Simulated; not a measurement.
Predict the output of the script below (unnamed code's Python interface).

Input file `POSCAR`:
```text
Sr2NbInO6
1.0
   0.00000000    4.13931900    4.13931900
   4.13931900    0.00000000    4.13931900
   4.13931900    4.13931900    0.00000000
Sr Nb In O
2 1 1 6
Direct
   0.75000000    0.75000000    0.75000000
   0.25000000    0.25000000    0.25000000
   0.00000000    0.00000000    0.00000000
   0.50000000    0.50000000    0.50000000
   0.24170700    0.75829300    0.75829300
   0.75829300    0.24170700    0.24170700
   0.75829300    0.75829300    0.24170700
   0.24170700    0.24170700    0.75829300
   0.75829300    0.24170700    0.75829300
   0.24170700    0.75829300    0.24170700
```

`bands_sr2nbino6.py`:
```python
import warnings

import dft as az
from ase.io import read
import numpy as np


def main() -> None:
    warnings.simplefilter("ignore", az.DeckWarning)

    atoms = read("POSCAR", format="vasp")
    structure = az.Crystal.from_ase(atoms)

    path = [
        ("G", (0.0, 0.0, 0.0)),
        ("X", (0.5, 0.0, 0.5)),
        ("U", (0.625, 0.25, 0.625)),
    ]
    setup = (
        structure.calculation()
        .occupations("fixed")
        .mixing("anderson")
        .accuracy("low")
        .functional("rpbe")
        .pseudopotentials("nc")
        .kpoints(mesh=(4, 4, 4))
        .band_structure([point for _, point in path], intervals=6)
    )
    session = setup.session()
    planned = session.plan(threads=1)
    out = planned.execute()
    summary = out.report

    energy = summary["free_energy_ev"]
    print("Sr2NbInO6: {:.6f} eV = {:.6f} Ry = {:.6f} Ha".format(energy, energy / 13.605693, energy / 27.211386))
    print("Fermi level {:.4f} eV, {} k-points, {} symmetry operations".format(summary["fermi_energy_ev"], summary["n_kpoints"], summary["n_symmetry_ops"]))

    bands = out.band_structure()
    fermi = bands.fermi_energy_ev
    for spin, channel in enumerate(bands.channels):
        print("channel", spin, "- levels within 6 eV of the Fermi level")
        for i, (label, _) in enumerate(path):
            levels = channel.eigenvalues_ev[i * 6] - fermi
            print(f"  {label:3s}", " ".join(f"{e:7.3f}" for e in levels if abs(e) < 6))


if __name__ == "__main__":
    main()
```

```console
$ python bands_sr2nbino6.py
Sr2NbInO6: -8278.704029 eV = -608.473529 Ry = -304.236764 Ha
Fermi level 9.0238 eV, 8 k-points, 48 symmetry operations
channel 0 - levels within 6 eV of the Fermi level
  G    -5.618  -3.269  -3.269  -3.269  -2.903  -2.903  -2.903  -2.775  -2.775  -0.985  -0.985  -0.985  -0.646  -0.646  -0.646   0.000   0.000   0.000   3.584   3.584   3.584   4.344   5.269   5.269
  X    -5.875  -3.808  -2.877  -2.877  -2.796  -2.796  -2.782  -2.482  -2.140  -1.902  -1.564  -1.474  -1.474  -1.007  -1.007  -0.882  -0.882  -0.064   3.565   4.292   4.323   4.323
  U    -5.616  -3.800  -3.734  -3.287  -3.140  -2.977  -2.194  -2.031  -1.882  -1.798  -1.531  -1.524  -1.398  -1.294  -0.835  -0.769  -0.631  -0.249   3.665   4.144   4.213   4.833
```

What to keep in mind:
- These settings explore the input space; cutoff and mesh may be short of convergence.
- The run is spin-unpolarised.
- Such functionals run on norm-conserving files made under PBE, which can move pressures by some GPa.
- With fixed filling the reported Fermi level is the top filled level among the k-points of the SCF.
- Only differences from the Fermi energy are physical; the zero of the scale is a convention.
- This cell is a computed structure, which may not be the phase found in nature.
- Levels are Kohn-Sham eigenvalues on this mesh, without spin-orbit coupling.

(Lines on the test bed's own set-up are left out of the output.)

Cost: of two timed runs behind this (inputs of 10 atoms), the shorter took 37 s of wall time and the longer 38 s, on one thread (processor not recorded). The program was a development build.
